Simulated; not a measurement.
# GeF+ (singlet): wave-function methods side by side at distance Ge1–F2 = 3.614 Å, cc-pVDZ, part 2 of 2

Gaussian basis; cc-pVDZ, core rule «outside noble gas», up to 15 orbitals frozen.

## 11. CASSCF and MRCISD+Q, 10 electrons in 8 orbitals

in.yaml

```yaml
crystal:
  periodic: [false, false, false]
  atoms:
    - {symbol: Ge, position_ang: [0.000000, 0.000000, 0.000000]}
    - {symbol: F, position_ang: [0.000000, 0.000000, 3.614000]}
basis:
  gaussian: {orbitals: cc-pVDZ}
total_charge: 1
correlation: {method: fic_mrcisd_q, electrons: outside_noble_gas, active_space: {window: {electrons: 10, orbitals: 8}, shells: [{species: F, l: s, shell: 2}, {species: F, l: p, shell: 2}, {species: Ge, l: s, shell: 4}, {species: Ge, l: p, shell: 4}]}}
```

The run is started by

```
$ dft run in.yaml --threads 1 --pin off --events-out ev --progress --plain --max-ram 2393MiB
```

What it wrote (excerpt; [...] marks lines left out):

```text
Functional definition: HF
  name "HF"
  cite "Fock, Z. Phys. 61, 126 (1930) doi:10.1007/BF01340294"
  parent pbe
[...]
692 factors; integrals over basis functions are off by at most 1.3e-7 eV
[...]
mean field -59163.21363820 eV, -2174.2079989374 hartree, gradient 3.4e-6 eV, S^2 0.000000; 11 other end points of the search recorded, 0 dependent functions left out; unrestricted orbitals would lower it
reference -59163.21363820 eV, -2174.2079989374 hartree; 20, 20 occupied and 21, 21 virtual orbitals, 692 factors
state -59168.82877690 eV, -2174.4143514785 hartree
contracted CI cycle   1: correlation 0.00000000 eV, 0.0000000000 hartree, residual 2.65e1 eV
contracted CI cycle   2: correlation -4.67916992 eV, -0.1719563230 hartree, residual 2.60e0 eV
contracted CI cycle   3: correlation -4.74598379 eV, -0.1744116874 hartree, residual 5.44e-1 eV
contracted CI cycle   4: correlation -4.74859639 eV, -0.1745076987 hartree, residual 1.25e-1 eV
contracted CI cycle   5: correlation -4.74875357 eV, -0.1745134750 hartree, residual 3.99e-2 eV
contracted CI cycle   6: correlation -4.74876853 eV, -0.1745140245 hartree, residual 6.11e-3 eV
contracted CI cycle   7: correlation -4.74876896 eV, -0.1745140405 hartree, residual 1.53e-3 eV
contracted CI cycle   8: correlation -4.74876899 eV, -0.1745140415 hartree, residual 3.53e-4 eV
state -59168.82877690 eV, -2174.4143514785 hartree; corrected -59173.80182353 eV, -2174.5971075714 hartree
Total energy: -59173.80182353 eV, -2174.5971075714 hartree
Checks for a lower state left out: starts, orbital_swaps
```

It took 7.5 s on 1 thread of Intel Xeon Platinum 8259CL at 2.50GHz, shared host.

From the report: 792 determinants; active occupations 2.00, 2.00, 2.00, 1.94, 1.03, 0.97, 0.03, 0.03.

## 12. CASSCF and NEVPT4(SD), 10 electrons in 8 orbitals

in.yaml

```yaml
crystal:
  periodic: [false, false, false]
  atoms:
    - {symbol: Ge, position_ang: [0.000000, 0.000000, 0.000000]}
    - {symbol: F, position_ang: [0.000000, 0.000000, 3.614000]}
basis:
  gaussian: {orbitals: cc-pVDZ}
total_charge: 1
correlation: {method: fic_nevpt4_sd, electrons: outside_noble_gas, active_space: {window: {electrons: 10, orbitals: 8}, shells: [{species: F, l: s, shell: 2}, {species: F, l: p, shell: 2}, {species: Ge, l: s, shell: 4}, {species: Ge, l: p, shell: 4}]}}
```

The command is unchanged.

What it wrote (excerpt; [...] marks lines left out):

```text
Functional definition: HF
  name "HF"
  cite "Fock, Z. Phys. 61, 126 (1930) doi:10.1007/BF01340294"
  parent pbe
[...]
692 factors; integrals over basis functions are off by at most 1.3e-7 eV
[...]
mean field -59163.21363820 eV, -2174.2079989374 hartree, gradient 3.4e-6 eV, S^2 0.000000; 11 other end points of the search recorded, 0 dependent functions left out; unrestricted orbitals would lower it
reference -59163.21363820 eV, -2174.2079989374 hartree; 20, 20 occupied and 21, 21 virtual orbitals, 692 factors
state -59168.82877690 eV, -2174.4143514785 hartree
state -59168.82877690 eV, -2174.4143514785 hartree; corrected -59173.74674244 eV, -2174.5950833786 hartree
Total energy: -59173.74674244 eV, -2174.5950833786 hartree
Checks for a lower state left out: starts, orbital_swaps
```

Run time: 9 s. Hardware: 1 thread of Intel Xeon Platinum 8259CL at 2.50GHz, shared host.

From the report: 792 determinants; active occupations 2.00, 2.00, 2.00, 1.94, 1.03, 0.97, 0.03, 0.03.

## 13. CASSCF and NEVPT2, 10 electrons in 8 orbitals

in.yaml

```yaml
crystal:
  periodic: [false, false, false]
  atoms:
    - {symbol: Ge, position_ang: [0.000000, 0.000000, 0.000000]}
    - {symbol: F, position_ang: [0.000000, 0.000000, 3.614000]}
basis:
  gaussian: {orbitals: cc-pVDZ}
total_charge: 1
correlation: {method: sc_nevpt2, electrons: outside_noble_gas, active_space: {window: {electrons: 10, orbitals: 8}, shells: [{species: F, l: s, shell: 2}, {species: F, l: p, shell: 2}, {species: Ge, l: s, shell: 4}, {species: Ge, l: p, shell: 4}]}}
```

The command is unchanged.

What it wrote (excerpt; [...] marks lines left out):

```text
Functional definition: HF
  name "HF"
  cite "Fock, Z. Phys. 61, 126 (1930) doi:10.1007/BF01340294"
  parent pbe
[...]
692 factors; integrals over basis functions are off by at most 1.3e-7 eV
[...]
mean field -59163.21363820 eV, -2174.2079989374 hartree, gradient 3.4e-6 eV, S^2 0.000000; 11 other end points of the search recorded, 0 dependent functions left out; unrestricted orbitals would lower it
reference -59163.21363820 eV, -2174.2079989374 hartree; 20, 20 occupied and 21, 21 virtual orbitals, 692 factors
state -59168.82877690 eV, -2174.4143514785 hartree
state -59168.82877690 eV, -2174.4143514785 hartree; corrected -59172.85141810 eV, -2174.5621808161 hartree
Total energy: -59172.85141810 eV, -2174.5621808161 hartree
Checks for a lower state left out: starts, orbital_swaps
```

It took 6.5 s on 1 thread of Intel Xeon Platinum 8259CL at 2.50GHz, shared host.

From the report: 792 determinants; active occupations 2.00, 2.00, 2.00, 1.94, 1.03, 0.97, 0.03, 0.03.

## 14. How many determinants matter

Natural occupations of the CASSCF valence state about the gap (report; correlated orbitals 1 to 8): 2.000, 2.000, 2.000, 1.938, 1.033, 0.967, 0.031, 0.031. The count of effectively unpaired electrons, Σ n²(2 − n)², is 2.02; a single determinant of this spin has 0.

## 15. The ladder

No level here is safe as a reference; RCCSDT(Q) serves as a yardstick only. Rows without a time come out of other runs: HF, MP2 and CCSD of CCSD(T), CCSDT of CCSDT(Q), CASSCF and MRCISD of the multireference runs.

Differences are taken before rounding.

```csv
method,energy from the lowest RHF (kJ/mol),from RCCSDT(Q) (kJ/mol),time
RHF,0.0,+1019.4,
UHF,-494.9,+524.5,
RMP2,-870.0,+149.4,
UMP2,-948.1,+71.2,
CISD,-807.1,+212.2,2.7 s
RCCSD,-937.6,+81.8,
UCCSD,-1017.3,+2.1,
RCCSD(T),-1065.8,-46.4,12 s
UCCSD(T),-1020.9,-1.6,22 s
BCCD(T),-1030.0,-10.7,13 s
RCCSDT,-1010.9,+8.4,
UCCSDT,-1021.9,-2.6,
RCCSDT(Q),-1019.4,0,18 s
UCCSDT(Q),-1022.4,-3.0,54 s
CASSCF pair,-476.8,+542.6,
NEVPT2 pair,-950.6,+68.8,9.5 s
MRCISD pair,-988.1,+31.3,
MRCISD+Q pair,-1022.3,-3.0,10 s
CASSCF valence,-541.8,+477.6,
NEVPT2 valence,-929.9,+89.5,6.5 s
NEVPT4(SD) valence,-1016.3,+3.1,9 s
MRCISD valence,-1000.0,+19.4,
MRCISD+Q valence,-1021.6,-2.2,7.5 s
```

Among the levels timed on like hardware and quicker than the yardstick, those that no quicker one beats, quickest first: CISD (2.7 s, +212.2 kJ/mol); NEVPT2 valence (6.5 s, +89.5 kJ/mol); MRCISD+Q valence (7.5 s, -2.2 kJ/mol).

The program flags RCCSD(T), BCCD(T), RCCSDT(Q) as in doubt (see the logs), so the zero of the table is itself unsure.

## 16. What came out

What follows sums up all 2 parts.

| quantity | value |
| --- | --- |
| RCCSDT(Q) below the RHF energy | -10.5650 eV |
| RMP2 from RCCSDT(Q) | +149.4 kJ/mol |
| UMP2 from RCCSDT(Q) | +71.2 kJ/mol |
| RCCSD from RCCSDT(Q) | +81.8 kJ/mol |
| RCCSD(T) from RCCSDT(Q) | -46.4 kJ/mol |
| UCCSD(T) from RCCSDT(Q) | -1.6 kJ/mol |
| UCCSDT(Q) from RCCSDT(Q) | -3.0 kJ/mol |
| NEVPT2 pair from RCCSDT(Q) | +68.8 kJ/mol |
| MRCISD+Q pair from RCCSDT(Q) | -3.0 kJ/mol |
| NEVPT2 valence from RCCSDT(Q) | +89.5 kJ/mol |
| T1 diagnostic | 0.090 |
| effectively unpaired electrons | 2.02 |

What this shows: RCCSD(T) lands -46.4 kJ/mol from the yardstick (4.6 % of the correlation energy). CCSD(T) misses by -46.4 kJ/mol on the restricted determinant and by -1.6 kJ/mol on the unrestricted one; the two need not hold the same state or core. With 2.0 effectively unpaired electrons against 0 the state is strongly multireference. Warnings: restricted reference is unstable; spin contamination; large T1 diagnostic.
